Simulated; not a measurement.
# GeH₆N₂Si: a spread of methods and bases, part 2 of 2

Gaussian basis; the settings change from run to run.

**6. HSE06/6-31G***

This run has a point charge of -1.00 e beside it, D3(BJ) dispersion, relativity set to none, the search for lower states set to light.

File in.yaml:

```yaml
crystal:
  periodic: [false, false, false]
  atoms:
    - {symbol: N, position_ang: [-0.546353, 0.771358, -0.769865]}
    - {symbol: Si, position_ang: [0.441240, -0.629376, -1.016712]}
    - {symbol: N, position_ang: [0.594010, -0.827042, 0.696693]}
    - {symbol: Ge, position_ang: [-0.448649, 0.653686, 1.073638]}
    - {symbol: H, position_ang: [-0.614915, 1.608540, -1.320310]}
    - {symbol: H, position_ang: [1.708210, -0.359022, -1.756321]}
    - {symbol: H, position_ang: [-0.217361, -1.776671, -1.706112]}
    - {symbol: H, position_ang: [0.667378, -1.669820, 1.237879]}
    - {symbol: H, position_ang: [-1.781674, 0.357306, 1.791864]}
    - {symbol: H, position_ang: [0.281215, 1.819840, 1.772245]}
basis:
  gaussian: {orbitals: "6-31G*", point_charges: [{charge: -1.00, position_ang: [4.912, -0.045, 0.434]}]}
hamiltonian: {xc: {name: HSE06}, dispersion: d3bj, pseudopotentials: {relativity: none}}
scf: {lower_state_search: light}
output: {forces: true}
```

Launch:

```console
$ dft run in.yaml --threads 4 --pin off --events-out ev --progress --plain --max-ram 10444MiB
```

The program printed, shortened:

```text
Functional definition: HSE06
  name "HSE06"
  cite "Heyd, Scuseria & Ernzerhof, J. Chem. Phys. 118, 8207 (2003) doi:10.1063/1.1564060"
  cite "Krukau, Vydrov, Izmaylov & Scuseria, J. Chem. Phys. 125, 224106 (2006) doi:10.1063/1.2404663"
  cite "Heyd & Scuseria, J. Chem. Phys. 120, 7274 (2004) doi:10.1063/1.1668634"
  cite "Ernzerhof & Perdew, J. Chem. Phys. 109, 3313 (1998) doi:10.1063/1.476928"
  cite "Perdew, Burke & Ernzerhof, Phys. Rev. Lett. 77, 3865 (1996) doi:10.1103/PhysRevLett.77.3865"
  parent pbe
[...]
  # The whole range is PBE's own exchange, as in plane waves. The composition of these papers is wPBEh.
[...]
939 factors; integrals over basis functions are off by at most 1.3e-3 eV
117 factors; integrals over basis functions are off by at most 3.3e-7 eV
[...]
Atom 0 at    -0.546353     0.771358    -0.769865 Å, force    -0.585876     0.189246     0.007633 eV/Å
Atom 1 at     0.441240    -0.629376    -1.016712 Å, force     0.935216    -0.163523    -0.209741 eV/Å
Atom 2 at     0.594010    -0.827042     0.696693 Å, force    -0.534469     0.080596     0.150081 eV/Å
Atom 3 at    -0.448649     0.653686     1.073638 Å, force     0.475740    -0.142629    -0.015698 eV/Å
Atom 4 at    -0.614915     1.608540    -1.320310 Å, force     0.104347     0.183497    -0.055165 eV/Å
Atom 5 at     1.708210    -0.359022    -1.756321 Å, force    -0.147422    -0.007195    -0.076745 eV/Å
Atom 6 at    -0.217361    -1.776671    -1.706112 Å, force    -0.178625    -0.155367    -0.084633 eV/Å
Atom 7 at     0.667378    -1.669820     1.237879 Å, force     0.165640    -0.075688     0.120540 eV/Å
Atom 8 at    -1.781674     0.357306     1.791864 Å, force    -0.224129    -0.002894     0.111843 eV/Å
Atom 9 at     0.281215     1.819840     1.772245 Å, force    -0.045741     0.097607     0.054964 eV/Å
Dipole moment:     0.191128     0.088478     0.151734 e Å
```

It took 2.2 s on 4 threads of Arm Neoverse V1, shared host.

Largest force 0.972 eV/Å, dipole 1.25 D.

**7. B3LYP/aug-cc-pVTZ**

Options: the search for lower states set to off.

Edit in.yaml of step 6 so:

```diff
@@ -14,5 +14,5 @@
 basis:
-  gaussian: {orbitals: "6-31G*", point_charges: [{charge: -1.00, position_ang: [4.912, -0.045, 0.434]}]}
-hamiltonian: {xc: {name: HSE06}, dispersion: d3bj, pseudopotentials: {relativity: none}}
-scf: {lower_state_search: light}
+  gaussian: {orbitals: aug-cc-pVTZ}
+hamiltonian: {xc: {name: B3LYP}}
+scf: {lower_state_search: off}
 output: {forces: true}
```

The command is unchanged.

The program printed, shortened:

```text
Functional definition: B3LYP
  name "B3LYP"
  cite "Stephens, Devlin, Chabalowski & Frisch, J. Phys. Chem. 98, 11623 (1994) doi:10.1021/j100096a001"
  cite "Becke, Phys. Rev. A 38, 3098 (1988) doi:10.1103/PhysRevA.38.3098"
  cite "Lee, Yang & Parr, Phys. Rev. B 37, 785 (1988) doi:10.1103/PhysRevB.37.785"
  cite "Vosko, Wilk & Nusair, Can. J. Phys. 58, 1200 (1980) doi:10.1139/p80-159"
[...]
1632 factors; their error is unknown
[...]
mean field -67479.40869670 eV, -2479.8225304177 hartree, gradient 1.8e-6 eV, S^2 0.000000; 0 other end points of the search recorded, 0 dependent functions left out
[...]
reference -67479.40904996 eV, -2479.8225433999 hartree; 33, 33 occupied and 306, 306 virtual orbitals, 1632 factors
Total energy: -67479.40904996 eV, -2479.8225433999 hartree
Atom 0 at    -0.546353     0.771358    -0.769865 Å, force    -0.141149     0.236709    -0.159809 eV/Å
Atom 1 at     0.441240    -0.629376    -1.016712 Å, force     0.220363    -0.318851    -0.519362 eV/Å
Atom 2 at     0.594010    -0.827042     0.696693 Å, force     0.117140    -0.200183     0.218651 eV/Å
Atom 3 at    -0.448649     0.653686     1.073638 Å, force    -0.184261     0.264818     0.431535 eV/Å
Atom 4 at    -0.614915     1.608540    -1.320310 Å, force    -0.017569     0.009604    -0.009167 eV/Å
Atom 5 at     1.708210    -0.359022    -1.756321 Å, force    -0.025942    -0.014181     0.008772 eV/Å
Atom 6 at    -0.217361    -1.776671    -1.706112 Å, force     0.020149     0.022821     0.005458 eV/Å
Atom 7 at     0.667378    -1.669820     1.237879 Å, force     0.015119    -0.006451     0.014435 eV/Å
Atom 8 at    -1.781674     0.357306     1.791864 Å, force     0.001484     0.004137     0.005551 eV/Å
Atom 9 at     0.281215     1.819840     1.772245 Å, force    -0.005333     0.001575     0.003935 eV/Å
Dipole moment:    -0.067079     0.097233     0.158500 e Å
Checks for a lower state left out: stability, starts, cluster_reference, orbital_swaps, neighbouring_geometries, increment
```

It took 13 s on 4 threads of Arm Neoverse V1, shared host; peak memory 1.4 GiB.

Largest force 0.648 eV/Å, dipole 0.95 D.

**8. wB97X-V/6-31G***

This run has charge +1, multiplicity 2, relativity set to scalar.

Edit in.yaml of step 7 so:

```diff
@@ -14,5 +14,5 @@
 basis:
-  gaussian: {orbitals: aug-cc-pVTZ}
-hamiltonian: {xc: {name: B3LYP}}
-scf: {lower_state_search: off}
-output: {forces: true}
+  gaussian: {orbitals: "6-31G*"}
+total_charge: 1
+magnetization: {spin_polarized: true, initial_magnetization: 1}
+hamiltonian: {xc: {name: wB97X-V}, pseudopotentials: {relativity: scalar}}
```

Launched as before.

The program printed, shortened:

```text
Functional definition: wB97X-V
  name "wB97X-V"
  cite "Mardirossian & Head-Gordon, Phys. Chem. Chem. Phys. 16, 9904 (2014) doi:10.1039/C3CP54374A"
  cite "Becke, J. Chem. Phys. 107, 8554 (1997) doi:10.1063/1.475007"
  cite "Vydrov & Van Voorhis, J. Chem. Phys. 133, 244103 (2010) doi:10.1063/1.3521275"
[...]
      + integral(e_c_pw_opposite_spin*poly(b97_u_opposite, cos0, cos1)) + vv10(b, c)
938 factors; integrals over basis functions are off by at most 1.3e-3 eV
265 factors; integrals over basis functions are off by at most 2.4e-6 eV
[...]
mean field -67939.02903159 eV, -2496.7132661829 hartree, gradient 4.9e-6 eV, S^2 0.759115; 2 other end points of the search recorded, 0 dependent functions left out
reference -67939.02902979 eV, -2496.7132661171 hartree; 33, 32 occupied and 63, 64 virtual orbitals, 938 factors
Total energy: -67939.02902979 eV, -2496.7132661171 hartree
Relativity: scalar
```

It took 30 s on 4 threads of Arm Neoverse V1, shared host; peak memory 0.48 GiB.

⟨S²⟩ 0.759.

**9. PBE/6-31G**

Options: D3(BJ) with three-body dispersion, the search for lower states set to full.

Edit in.yaml of step 8 so:

```diff
@@ -14,5 +14,5 @@
 basis:
-  gaussian: {orbitals: "6-31G*"}
-total_charge: 1
-magnetization: {spin_polarized: true, initial_magnetization: 1}
-hamiltonian: {xc: {name: wB97X-V}, pseudopotentials: {relativity: scalar}}
+  gaussian: {orbitals: 6-31G}
+hamiltonian: {xc: {name: PBE}, dispersion: d3bjatm}
+scf: {lower_state_search: full}
+output: {forces: true}
```

The command is unchanged.

The program printed, shortened:

```text
Functional definition: PBE
  name "PBE"
  cite "Perdew, Burke & Ernzerhof, Phys. Rev. Lett. 77, 3865 (1996) doi:10.1103/PhysRevLett.77.3865"
  parent pbe
[...]
848 factors; integrals over basis functions are off by at most 3.8e-4 eV
[...]
mean field -67445.57901609 eV, -2478.5793125858 hartree, gradient 5.3e-5 eV, S^2 0.000000; 1 other end points of the search recorded, 0 dependent functions left out
[...]
reference -67445.57905868 eV, -2478.5793141510 hartree; 33, 33 occupied and 39, 39 virtual orbitals, 848 factors
Total energy: -67445.81040982 eV, -2478.5878161485 hartree
Atom 0 at    -0.546353     0.771358    -0.769865 Å, force    -0.499636     1.249737     0.273192 eV/Å
Atom 1 at     0.441240    -0.629376    -1.016712 Å, force     0.962817    -1.389689    -2.263518 eV/Å
Atom 2 at     0.594010    -0.827042     0.696693 Å, force    -0.183920    -0.261784     1.335930 eV/Å
Atom 3 at    -0.448649     0.653686     1.073638 Å, force    -0.386785     0.556088     0.906737 eV/Å
Atom 4 at    -0.614915     1.608540    -1.320310 Å, force    -0.235178     0.306434    -0.308460 eV/Å
Atom 5 at     1.708210    -0.359022    -1.756321 Å, force     0.459830     0.120536    -0.341830 eV/Å
Atom 6 at    -0.217361    -1.776671    -1.706112 Å, force    -0.206075    -0.485846    -0.253407 eV/Å
Atom 7 at     0.667378    -1.669820     1.237879 Å, force     0.245902    -0.322198     0.281983 eV/Å
Atom 8 at    -1.781674     0.357306     1.791864 Å, force    -0.216045    -0.038561     0.219504 eV/Å
Atom 9 at     0.281215     1.819840     1.772245 Å, force     0.059091     0.265283     0.149869 eV/Å
Dipole moment:    -0.055513     0.080774     0.131641 e Å
```

It took 1.5 s on 4 threads of Arm Neoverse V1, shared host.

Largest force 2.825 eV/Å, dipole 0.79 D.

**10. r2SCANh/def2-mTZVPP**

Set apart from the defaults: finite nuclei, high accuracy, the search for lower states set to off.

Edit in.yaml of step 9 so:

```diff
@@ -14,5 +14,5 @@
 basis:
-  gaussian: {orbitals: 6-31G}
-hamiltonian: {xc: {name: PBE}, dispersion: d3bjatm}
-scf: {lower_state_search: full}
-output: {forces: true}
+  gaussian: {orbitals: def2-mTZVPP, nuclear_model: gaussian}
+hamiltonian: {xc: {name: r2SCANh}}
+accuracy: high
+scf: {lower_state_search: off}
```

Same command.

The program printed, shortened:

```text
Functional definition: r2SCANh
  name "r2SCANh"
  cite "Bursch, Neugebauer, Ehlert & Grimme, J. Chem. Phys. 156, 134105 (2022) doi:10.1063/5.0086040"
  cite "Furness, Kaplan, Ning, Perdew & Sun, J. Phys. Chem. Lett. 11, 8208 (2020) doi:10.1021/acs.jpclett.0c02405"
  cite "Furness, Kaplan, Ning, Perdew & Sun, J. Phys. Chem. Lett. 11, 9248 (2020) doi:10.1021/acs.jpclett.0c03077"
  parent r2scan
[...]
2841 factors; integrals over basis functions are off by at most 4.5e-9 eV
[...]
mean field -67472.76529028 eV, -2479.5783897349 hartree, gradient 7.6e-8 eV, S^2 0.000000; 0 other end points of the search recorded, 0 dependent functions left out
reference -67472.76529112 eV, -2479.5783897659 hartree; 33, 33 occupied and 108, 108 virtual orbitals, 2841 factors
Total energy: -67472.76529112 eV, -2479.5783897659 hartree
Checks for a lower state left out: stability, starts, cluster_reference, orbital_swaps, neighbouring_geometries, increment
```

It took 7.5 s on 4 threads of Arm Neoverse V1, shared host; peak memory 0.61 GiB.

**11. All runs side by side**

```
                level  charge  multiplicity               geometry  functions  energy (eV)     time
rPW86-PBE/aug-pcseg-2      -1             2  relaxed, point charge        339   -67532.088  3.4 min
   HSE06/x2c-TZVPPall       0             1                 shaken        236   -68071.236    3.9 s
     B3LYP/def2-TZVPP      -1             2                relaxed        236   -67477.343    4.7 s
 PBE-QIDH/aug-cc-pVTZ       1             2                relaxed        339   -67442.352  2.3 min
         HSE06/6-31G*       0             1  relaxed, point charge         96   -67452.025    2.2 s
    B3LYP/aug-cc-pVTZ       0             1                relaxed        339   -67479.409     13 s
       wB97X-V/6-31G*       1             2                relaxed         96   -67939.029     30 s
            PBE/6-31G       0             1                relaxed         72   -67445.810    1.5 s
  r2SCANh/def2-mTZVPP       0             1                relaxed        141   -67472.765    7.5 s
```

**12. What came out**

The summary covers parts 1 to 2.

```
                                         quantity                           value
                                             runs                               9
                                         quickest                PBE/6-31G, 1.5 s
                                          slowest  rPW86-PBE/aug-pcseg-2, 3.4 min
spread of total energies, same state and geometry                         33.6 eV
                  dipole, same state and geometry                  0.79 to 0.95 D
```

In words: rPW86-PBE/aug-pcseg-2 took 135 times as long as PBE/6-31G. The jobs differ in tasks and options as well as level. The totals spread over 34 eV; they can't be compared across methods or bases. At the PBE0-D4/def2-TZVP geometry and in the same state, the sound runs without point charges leave forces up to 2.83 eV/Å (PBE/6-31G).
